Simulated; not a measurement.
# CO on a SnO(101) slab cut from the P4/nmm phase: a probe moved over the surface at fixed height, part 3 of 3

A grid of calculations on CO on a SnO(101) slab cut from the P4/nmm phase (8 atoms of substrate and one adsorbate in a 1 × 1 cell), to see where the energy is lowest and how it rises around there.

DFT PBE+D3(BJ), scalar-relativistic, plane waves, PAW.

## Step 9: The run at (2/4, 3/4) of the map's two axes

The input, input.yaml:

```yaml
crystal:
  lattice:
    - [3.8363721002, 0.0, 0.0]
    - [0.0, 6.1139356385, 0.0]
    - [0.0, 0.0, 23.5716647163]
  atoms:
    - { symbol: O, position: [0.0, 0.3937311023, 0.1696952696] }
    - { symbol: Sn, position: [0.5, 0.2462583299, 0.2005207369] }
    - { symbol: Sn, position: [0.0, 0.7380694259, 0.202232421] }
    - { symbol: O, position: [0.5, 0.5905966535, 0.2330578883] }
    - { symbol: O, position: [0.0, 0.7891442537, 0.2961091552] }
    - { symbol: Sn, position: [0.5, 0.6484830666, 0.3298598441] }
    - { symbol: Sn, position: [0.0, 0.1189669685, 0.3265941606] }
    - { symbol: O, position: [0.5, 0.9914786425, 0.3572791662] }
    - { symbol: O, position: [1.0, 1.7414786425, 0.5015201454] }
    - { symbol: C, position: [1.0, 1.7414786425, 0.5503075354] }
basis:
  ecutwfc: 420
kpoints:
  mp_grid: { grid: [7, 5, 1] }
hamiltonian:
  xc: pbe
  pseudopotentials: { kind: paw, paw: { folder: soft_1 } }
  dispersion: d3bj
scf:
  occupations: { method: gaussian, width: 0.1 }
output:
  forces: true
  eigenvalues: true
efield:
  axis: 3
  dipole_correction: true
  ramp_width: 0.04
```

Started as:

```sh
dft run input.yaml --threads 2 --pin off --max-ram 6144MiB --backend cpu --events-out ev --progress --plain --runs-dir out
```

Standard output, cut to the lines that bear on the results:

```text
[...]
SCF converged after 13 iterations
Free energy (F): -27183.871150 eV
[...]
E sigma→0 (E₀):  -27183.871150 eV
Fermi energy:    -0.167245 eV
Dipole field:    D = 0.001000 V/Å  (p = 0.003056 e·Å, saw-weighted, corrected)
Work function:   Φ+ = 4.2280 eV   Φ− = 4.2516 eV
Levels:          The Fermi level and band energies are counted from a zero that moves with the ramp; work functions are not
[...]
  atom   2  Sn     0.00000000     1.33222721    -0.12188220
  atom   3  Sn     0.00000000    -0.74626880    -0.57329604
  atom   4  O      0.00000000    -0.24715407     0.36444125
  atom   5  O      0.00000000     0.00523145     0.00341924
  atom   6  Sn     0.00000000     0.00025651     0.02585502
  atom   7  Sn     0.00000000    -0.00900109     0.00848115
  atom   8  O      0.00000000     0.00585484     0.00921120
[...]
--- Band table (eV; the first three rows and the last of 12) ---
[...]
```

It took 27 s on 2 threads of Arm Neoverse V2, shared host; peak memory 0.81 GiB.

This gives gap on the mesh 0.91 eV; ionisation potential 4.68 eV (top face), 4.70 eV (bottom face); electron affinity 3.77 eV (top face), 3.79 eV (bottom face).

## Step 10: Variant: lower_state_search standard, chi_scale 0.3, ecutwfc left out

Edit input.yaml of step 9 so:

```diff
@@ -16,4 +16,2 @@
     - { symbol: C, position: [1.0, 1.7414786425, 0.5503075354] }
-basis:
-  ecutwfc: 420
 kpoints:
@@ -26,2 +24,4 @@
   occupations: { method: gaussian, width: 0.1 }
+  lower_state_search: standard
+  initial_density: { chi_scale: 0.3 }
 output:
```

Started as:

```sh
dft run input.yaml --threads 2 --pin off --max-ram 6144MiB --backend cpu --events-out ev --progress --plain --runs-dir out
```

Standard output:

```text
Warning: RAYON_NUM_THREADS=2 ignored (pool sized by the plan → 2); use --threads N
[... 10 set-up lines as earlier in the session ...]
Crystal: 10 atoms, lattice volume = 552.881 Å³
Basis set: ecut = 420 eV, 10819 PW (Γ), exchange–correlation on 54×90×320 points (8 copies of the dense FFT grid, shifted against one another)
Bands: 55, of which v1, the nominal top of the filled ones, is band 45 counted from 1 (44 counted from 0)
[... 2 set-up lines as earlier in the session ...]
k-points: 12 of 35 (time reversal used)
[... 7 set-up lines as earlier in the session ...]
Initial density: superposition of atomic densities (chi_scale 0.3, normalization cell), built separately for each of the 2 bonded fragments (scf.initial_density.interfragment_charge_transfer: auto; true builds it for the cell as a whole; a typed value also counts as a typed key of the start: scf.initial_density.chi_scale says what that changes, if anything)
[... 2 set-up lines as earlier in the session ...]
SCF iter   1: F=—  HF=-27274.218281 eV  |F-HF|=—  |Δ(HF+E_count)|=         —  Δρ=2.56e-1  dr2=8.35e2  ethr=3.10e-3  p=0.600 e·Å  D=1.96e-1 V/Å  ΔV_dip=-4.63 eV  dr2_dipole=1.65e2  V_vac-E_F(+/−)=0.03/4.66 eV  ⟨swp⟩=7.9  Hψ=3227  notcnv=0
efield: sawtooth ramp at fractional position 0.8400 (placed from the atoms, in the widest stretch of the axis that holds none; the zero of the levels goes with the place), width 0.0400; the density the first Hamiltonian is built on has a dipole p = 0.600 e·Å; the dipole correction subtracts the counter field D = 1.96e-1 V/Å, which shifts the + side's vacuum level by -4.63 eV against the − side's; the planar-averaged density in the ramp window peaks in size at 7.1e-6 e/Å³
preconditioner: auto → LDOS  [metal: Δε(μ)=0.079 eV  Ē_g=8.527 eV  σ=0.100 eV  W_gap=0.40  n_scr=78 (ndim 8)  ℏωp=10.9 eV  f_vac=0.614  D(μ)=6.13/eV (n_scr^D=24)  β→1.0]
SCF iter   2: F=—  HF=-27375.367447 eV  |F-HF|=—  |Δ(HF+E_count)|=    1.01e2  Δρ=2.32e-1  dr2=1.08e3  ethr=3.10e-3  p=0.534 e·Å  D=1.75e-1 V/Å  ΔV_dip=-4.12 eV  dr2_dipole=3.53e1  V_vac-E_F(+/−)=-1.60/2.52 eV  ⟨swp⟩=13.3  Hψ=4501  notcnv=0  defer=43
SCF iter   3: F=—  HF=-27209.592480 eV  |F-HF|=—  |Δ(HF+E_count)|=    1.66e2  Δρ=1.20e-1  dr2=1.37e2  ethr=3.10e-3  p=0.523 e·Å  D=1.71e-1 V/Å  ΔV_dip=-4.04 eV  dr2_dipole=9.38e-1  V_vac-E_F(+/−)=0.56/4.57 eV  ⟨swp⟩=6.3  Hψ=2533  notcnv=0  defer=29
SCF iter   4: F=—  HF=-27198.657777 eV  |F-HF|=—  |Δ(HF+E_count)|=    1.09e1  Δρ=1.04e-1  dr2=7.82e1  ethr=3.10e-3  p=0.356 e·Å  D=1.17e-1 V/Å  ΔV_dip=-2.75 eV  dr2_dipole=8.60e-1  V_vac-E_F(+/−)=2.56/5.29 eV  ⟨swp⟩=5.3  Hψ=2689  notcnv=0  defer=40
SCF iter   5: F=—  HF=-27197.756449 eV  |F-HF|=—  |Δ(HF+E_count)|=   9.01e-1  Δρ=9.16e-2  dr2=5.24e2  ethr=3.10e-3  p=-1.612 e·Å  D=-5.28e-1 V/Å  ΔV_dip=12.44 eV  dr2_dipole=3.00e2  V_vac-E_F(+/−)=13.30/0.84 eV  ⟨swp⟩=12.9  Hψ=3166  notcnv=0  defer=49  recentre
SCF iter   6: F=—  HF=-27184.525101 eV  |F-HF|=—  |Δ(HF+E_count)|=    1.32e1  Δρ=2.60e-2  dr2=4.35e0  ethr=3.10e-3  p=0.207 e·Å  D=6.77e-2 V/Å  ΔV_dip=-1.60 eV  dr2_dipole=1.92e-3  V_vac-E_F(+/−)=3.31/4.87 eV  ⟨swp⟩=9.4  Hψ=2569  notcnv=0  defer=36
SCF iter   7: F=—  HF=-27183.924848 eV  |F-HF|=—  |Δ(HF+E_count)|=   6.00e-1  Δρ=1.31e-2  dr2=9.72e-1  ethr=3.10e-3  p=0.134 e·Å  D=4.40e-2 V/Å  ΔV_dip=-1.04 eV  dr2_dipole=7.31e-2  V_vac-E_F(+/−)=3.80/4.81 eV  ⟨swp⟩=7.6  Hψ=1722  notcnv=0  defer=50
SCF iter   8: F=—  HF=-27183.890409 eV  |F-HF|=—  |Δ(HF+E_count)|=   3.44e-2  Δρ=6.08e-3  dr2=2.36e-1  ethr=1.08e-3  p=0.196 e·Å  D=6.43e-2 V/Å  ΔV_dip=-1.51 eV  dr2_dipole=1.32e-2  V_vac-E_F(+/−)=2.97/4.47 eV  ⟨swp⟩=4.8  Hψ=1079  notcnv=0  defer=54
SCF iter   9: F=—  HF=-27183.894927 eV  |F-HF|=—  |Δ(HF+E_count)|=   4.52e-3  Δρ=2.42e-3  dr2=6.87e-2  ethr=2.63e-4  p=0.185 e·Å  D=6.04e-2 V/Å  ΔV_dip=-1.42 eV  dr2_dipole=2.31e-2  V_vac-E_F(+/−)=3.09/4.51 eV  ⟨swp⟩=4.2  Hψ=1099  notcnv=0  defer=47
SCF iter  10: F=—  HF=-27183.887727 eV  |F-HF|=—  |Δ(HF+E_count)|=   7.20e-3  Δρ=1.08e-3  dr2=3.08e-2  ethr=7.63e-5  p=0.160 e·Å  D=5.25e-2 V/Å  ΔV_dip=-1.24 eV  dr2_dipole=1.82e-2  V_vac-E_F(+/−)=3.21/4.44 eV  ⟨swp⟩=2.2  Hψ=815  notcnv=0  defer=46
SCF iter  11: F=—  HF=-27183.888163 eV  |F-HF|=—  |Δ(HF+E_count)|=   4.36e-4  Δρ=8.06e-4  dr2=2.45e-2  ethr=3.42e-5  p=0.141 e·Å  D=4.60e-2 V/Å  ΔV_dip=-1.08 eV  dr2_dipole=1.50e-2  V_vac-E_F(+/−)=3.31/4.39 eV  ⟨swp⟩=1.6  Hψ=746  notcnv=0  defer=48
SCF iter  12: F=—  HF=-27183.884792 eV  |F-HF|=—  |Δ(HF+E_count)|=   3.37e-3  Δρ=6.37e-4  dr2=1.95e-2  ethr=2.73e-5  p=0.116 e·Å  D=3.81e-2 V/Å  ΔV_dip=-0.90 eV  dr2_dipole=1.09e-2  V_vac-E_F(+/−)=3.43/4.33 eV  ⟨swp⟩=1.1  Hψ=612  notcnv=0  defer=48
SCF iter  13: F=—  HF=-27183.873816 eV  |F-HF|=—  |Δ(HF+E_count)|=   1.10e-2  Δρ=5.62e-4  dr2=5.36e-3  ethr=2.17e-5  p=0.045 e·Å  D=1.46e-2 V/Å  ΔV_dip=-0.34 eV  dr2_dipole=1.32e-3  V_vac-E_F(+/−)=3.93/4.27 eV  ⟨swp⟩=2.7  Hψ=955  notcnv=0  defer=50
SCF iter  14: F=—  HF=-27183.871135 eV  |F-HF|=—  |Δ(HF+E_count)|=   2.68e-3  Δρ=4.36e-4  dr2=1.43e-3  ethr=5.95e-6  p=0.008 e·Å  D=2.77e-3 V/Å  ΔV_dip=-0.07 eV  dr2_dipole=1.98e-4  V_vac-E_F(+/−)=4.19/4.26 eV  ⟨swp⟩=3.3  Hψ=1331  notcnv=0  defer=47
SCF iter  15: F=—  HF=-27183.871099 eV  |F-HF|=—  |Δ(HF+E_count)|=   3.67e-5  Δρ=3.40e-4  dr2=6.59e-4  ethr=1.59e-6  p=-0.001 e·Å  D=-3.37e-4 V/Å  ΔV_dip=0.01 eV  dr2_dipole=3.25e-5  V_vac-E_F(+/−)=4.26/4.25 eV  ⟨swp⟩=2.8  Hψ=1246  notcnv=0  defer=43
SCF iter  16: F=—  HF=-27183.871127 eV  |F-HF|=—  |Δ(HF+E_count)|=   2.80e-5  Δρ=7.59e-5  dr2=3.27e-5  ethr=7.32e-7  p=0.001 e·Å  D=2.64e-4 V/Å  ΔV_dip=-0.01 eV  dr2_dipole=6.05e-6  V_vac-E_F(+/−)=4.24/4.25 eV  ⟨swp⟩=2.0  Hψ=1065  notcnv=0  defer=43
SCF iter  17: F=—  HF=-27183.871138 eV  |F-HF|=—  |Δ(HF+E_count)|=   1.16e-5  Δρ=3.20e-5  dr2=5.45e-6  ethr=3.63e-8  p=0.003 e·Å  D=8.60e-4 V/Å  ΔV_dip=-0.02 eV  dr2_dipole=2.88e-8  V_vac-E_F(+/−)=4.23/4.25 eV  ⟨swp⟩=2.1  Hψ=883  notcnv=0  defer=43
SCF iter  18: F=—  HF=-27183.871149 eV  |F-HF|=—  |Δ(HF+E_count)|=   1.06e-5  Δρ=1.73e-5  dr2=1.57e-6  ethr=6.05e-9  p=0.003 e·Å  D=9.19e-4 V/Å  ΔV_dip=-0.02 eV  dr2_dipole=3.46e-10  V_vac-E_F(+/−)=4.23/4.25 eV  ⟨swp⟩=2.0  Hψ=881  notcnv=0  defer=43
SCF iter  19: F=—  HF=-27183.871150 eV  |F-HF|=—  |Δ(HF+E_count)|=   1.32e-6  Δρ=8.25e-6  dr2=2.68e-7  ethr=1.75e-9  p=0.003 e·Å  D=9.23e-4 V/Å  ΔV_dip=-0.02 eV  dr2_dipole=8.75e-10  V_vac-E_F(+/−)=4.23/4.25 eV  ⟨swp⟩=2.0  Hψ=878  notcnv=0  defer=43
SCF iter  20: F=-27183.871150 eV  HF=-27183.871150 eV  |F-HF|=1.14e-7  |Δ(HF+E_count)|=   2.58e-7  Δρ=3.80e-6  dr2=8.83e-8  ethr=1.11e-10  p=0.003 e·Å  D=9.39e-4 V/Å  ΔV_dip=-0.02 eV  dr2_dipole=5.00e-11  V_vac-E_F(+/−)=4.23/4.25 eV  ⟨swp⟩=26.7  Hψ=4900  notcnv=0
SCF 1 converged in 20 iterations: F = -27183.871150 eV  dr2 = 8.83e-8
SCF converged after 20 iterations
Free energy (F): -27183.871150 eV
Harris-Foulkes:  -27183.871150 eV  (|F-HF|=1.14e-7)
Internal energy: -27183.871150 eV  (E = F + TS)
E sigma→0 (E₀):  -27183.871150 eV
Fermi energy:    -0.167267 eV
Dipole field:    D = 0.000944 V/Å  (p = 0.002886 e·Å, saw-weighted, corrected)
Work function:   Φ+ = 4.2284 eV   Φ− = 4.2507 eV
Levels:          The Fermi level and band energies are counted from a zero that moves with the ramp; work functions are not
--- Per-component energies (eV) ---
  E_band       = -1285.572458
  E_kinetic    = 1579.919903
  E_local      = -62258.383750  (includes V_loc(G=0)·N_el)
  E_nonlocal   = 868.414775
  E_hartree    = 30430.542574
  E_xc         = -900.293446
  E_vxc        = -823.864593  (∫ρ·V_xc dr)
  E_paw        = -18387.669560  (= ΣΔE_a)
  E_vpaw       = -1512.865361  (= ΣTr[D̂ρ^β])
  E_aug_tail   = 0.004902  (compensation charges beyond the density's cutoff)
  E_efield     = 0.000001  (sawtooth field / dipole correction)
  E_vefield    = 0.134118  (∫n·V_field dr)
  E_ewald      = 21484.872110
  E_disp       = -1.278660  (pairwise vdW)
  E_smearing   = -0.000000  (= −TS)
  E_closure    = 0.000000  (closes the sum)
  Σ components = -27183.871150   (vs F -27183.871150, Δ=0.00e0)
--- Forces (eV/Å), atoms counted from 1 ---
  atom   1  O      0.00000000    -0.34006183     0.32855807
  atom   2  Sn     0.00000000     1.33229342    -0.12136371
  atom   3  Sn     0.00000000    -0.74632865    -0.57293828
  atom   4  O      0.00000000    -0.24707801     0.36440636
  atom   5  O      0.00000000     0.00524714     0.00359357
  atom   6  Sn     0.00000000     0.00009038     0.02538777
  atom   7  Sn     0.00000000    -0.00885264     0.00808208
  atom   8  O      0.00000000     0.00579042     0.00936504
  atom   9  O      0.00000000    -0.00554247     1.50980910
  atom  10  C      0.00000000     0.00447541    -1.55473249
  max |Σ_I F_I| component: 1.68e-4 eV/Å
--- Band table (eV; the first three rows and the last of 12) ---
  k-point 0: bands = ["-25.3312", "-22.2982", "-22.1628", "-22.1375", "-22.0846", "-22.0292", "-21.9805", "-21.9766", "-21.9339", "-21.9265", "-21.8912", "-21.8384", "-21.7461", "-21.7133", "-21.6683", "-21.6585", "-21.6238", "-21.5969", "-21.5663", "-21.5289", "-21.5080", "-19.8978", "-18.8863", "-17.9289", "-17.5506", "-10.4610", "-8.0850", "-7.9753", "-7.8670", "-7.7996", "-6.6992", "-6.3770", "-6.0258", "-5.8037", "-5.4879", "-5.3489", "-5.0632", "-4.2626", "-4.0823", "-3.3749", "-3.2270", "-2.8465", "-2.8341", "-1.3451", "-0.6166", "0.3442", "1.4515", "1.5175", "2.0274", "2.3372", "2.9845", "3.2236", "3.5083", "3.7568", "4.0060"]
  k-point 1: bands = ["-25.3312", "-22.2963", "-22.1631", "-22.1332", "-22.0811", "-22.0291", "-21.9805", "-21.9761", "-21.9335", "-21.9237", "-21.8890", "-21.8443", "-21.7475", "-21.7134", "-21.6694", "-21.6616", "-21.6241", "-21.5975", "-21.5663", "-21.5313", "-21.5082", "-19.8913", "-18.8929", "-17.9322", "-17.5514", "-10.4609", "-8.5110", "-7.9773", "-7.7996", "-7.6159", "-6.9938", "-6.0046", "-5.9047", "-5.5203", "-5.4801", "-5.2097", "-5.0681", "-4.2348", "-4.0843", "-3.3855", "-3.2307", "-2.9040", "-2.7610", "-1.6520", "-0.9399", "0.2945", "1.3946", "1.5666", "2.0278", "2.3564", "2.9911", "3.1522", "3.5792", "3.6996", "3.8658"]
  k-point 2: bands = ["-25.3312", "-22.2931", "-22.1630", "-22.1268", "-22.0748", "-22.0289", "-21.9805", "-21.9751", "-21.9329", "-21.9189", "-21.8855", "-21.8543", "-21.7498", "-21.7135", "-21.6711", "-21.6668", "-21.6245", "-21.5985", "-21.5664", "-21.5352", "-21.5085", "-19.8805", "-18.9039", "-17.9376", "-17.5527", "-10.4608", "-8.8132", "-7.9808", "-7.7995", "-7.7964", "-6.8354", "-5.9682", "-5.8532", "-5.4792", "-5.0787", "-4.9594", "-4.5338", "-4.2019", "-4.0854", "-3.4039", "-3.2428", "-2.9587", "-2.5835", "-2.3861", "-1.6338", "0.3007", "1.3205", "1.8034", "2.0285", "2.3279", "2.8592", "3.0479", "3.3279", "3.5772", "3.9724"]
  k-point 11: bands = ["-25.3171", "-22.2773", "-22.1792", "-22.1082", "-22.0803", "-22.0553", "-22.0293", "-21.9829", "-21.9598", "-21.9373", "-21.8979", "-21.8073", "-21.7660", "-21.7089", "-21.6963", "-21.6232", "-21.6029", "-21.5956", "-21.5666", "-21.5550", "-21.4894", "-19.0366", "-18.5662", "-18.1834", "-17.7986", "-10.4160", "-8.7625", "-8.4959", "-8.1083", "-8.0926", "-7.9359", "-7.4568", "-5.8095", "-5.2904", "-5.2246", "-4.8256", "-4.5551", "-4.0815", "-3.7122", "-2.9487", "-2.6272", "-2.5200", "-2.3385", "-1.9847", "-1.7631", "0.3300", "0.6047", "1.1209", "1.5913", "2.0746", "2.6407", "2.8524", "3.2722", "4.2690", "4.5159"]
```

It took 45 s on 2 threads of Arm Neoverse V2, shared host; peak memory 0.8 GiB.

| run | ending | energy change | gap (eV) | force (eV/Å) | cycles | time |
| --- | --- | --- | --- | --- | --- | --- |
| step 9 | converged | 0 | 0.91 | 1.55 | 13 | 27 s |
| variant | converged | 0.0 meV/atom | 0.91 | 1.55 | 20 | 45 s |

The changed input (search for lower states and start) leaves the energy the same to the digits printed. Cost: 20 SCF cycles against 13, 45 s against 27 s.

## Step 11: Grid point (1/4, 3/4) of the map's two axes

Edit input.yaml of step 9 so:

```diff
@@ -14,4 +14,4 @@
     - { symbol: O, position: [0.5, 0.9914786425, 0.3572791662] }
-    - { symbol: O, position: [1.0, 1.7414786425, 0.5015201454] }
-    - { symbol: C, position: [1.0, 1.7414786425, 0.5503075354] }
+    - { symbol: O, position: [0.75, 1.7414786425, 0.5015201454] }
+    - { symbol: C, position: [0.75, 1.7414786425, 0.5503075354] }
 basis:
```

Started as:

```sh
dft run input.yaml --threads 2 --pin off --max-ram 6144MiB --backend cpu --events-out ev --progress --plain --runs-dir out
```

Standard output, cut to the lines that bear on the results:

```text
Warning: RAYON_NUM_THREADS=2 ignored (pool sized by the plan → 2); use --threads N
[...]
[... 5 set-up lines as earlier in the session ...]
[...]
Crystal: 10 atoms, lattice volume = 552.881 Å³
[...]
  atom   1  O      0.00006836    -0.34014915     0.32864415
  atom   2  Sn     0.00004788     1.33251942    -0.12167362
  atom   3  Sn    -0.00021138    -0.74643196    -0.57352690
  atom   4  O      0.00010520    -0.24705264     0.36339934
  atom   5  O     -0.00151529     0.00630693     0.00367422
  atom   6  Sn     0.00059419    -0.00162591     0.02264280
  atom   7  Sn    -0.00033416    -0.00763033     0.00516516
  atom   8  O     -0.00381571     0.00685915     0.00735193
[...]
--- Band table (eV; the first three rows and the last of 18) ---
[...]
```

It took 41 s on 2 threads of Arm Neoverse V2, shared host; peak memory 0.9 GiB.

Read from this run: gap on the mesh 0.91 eV; ionisation potential 4.68 eV (top face), 4.70 eV (bottom face); electron affinity 3.77 eV (top face), 3.79 eV (bottom face).

## Step 12: All points together

12 points were computed, 4 more follow by symmetry. Energies in meV, from the lowest computed point:

```tsv
position of O9 along the second surface vector, from above O8 ↓, position of O9 along the first surface vector, from above O8 →	0/4	1/4	2/4	3/4
3/4	6.5	3.4	0.4	3.4
2/4	5.6	3.2	0.8	3.2
1/4	7.2	3.5	0.0	3.5
0/4	17.3	10.0	3.1	10.0
```

The dipole moment (e·Å) at each point:

| position of O9 along the second surface vector, from above O8 ↓, position of O9 along the first surface vector, from above O8 → | 0/4 | 1/4 | 2/4 | 3/4 |
| --- | --- | --- | --- | --- |
| 3/4 | 0.003 | 0.003 | 0.003 | 0.003 |
| 2/4 | 0.007 | 0.006 | 0.006 | 0.006 |
| 1/4 | 0.000 | 0.002 | 0.004 | 0.002 |
| 0/4 | −0.004 | −0.001 | 0.001 | −0.001 |

## Step 13: Summary of results

What follows sums up all 3 parts.

| quantity | value |
| --- | --- |
| lowest point | (2/4, 1/4) of the map's two axes |
| highest computed point | (0/4, 0/4) of the map's two axes, 17.3 meV above the lowest |
| dipole moment (e·Å) | −0.004 at (0/4, 0/4) of the map's two axes to 0.007 at (0/4, 2/4) of the map's two axes; 0.004 at the lowest point |
| time for all points | 6.5 min on 2 threads, shared host |
| step 10, run with lower_state_search standard, chi_scale 0.3, ecutwfc left out (against step 9) | 0.0 meV/atom |

The lowest computed point is at (2/4, 1/4) of the map's two axes. The highest computed point, the top site over a surface O atom, (0/4, 0/4) of the map's two axes, lies 17.3 meV above the lowest. The host is rigid and the atom is kept to this plane, so wells and barriers of the map are not those of diffusion.
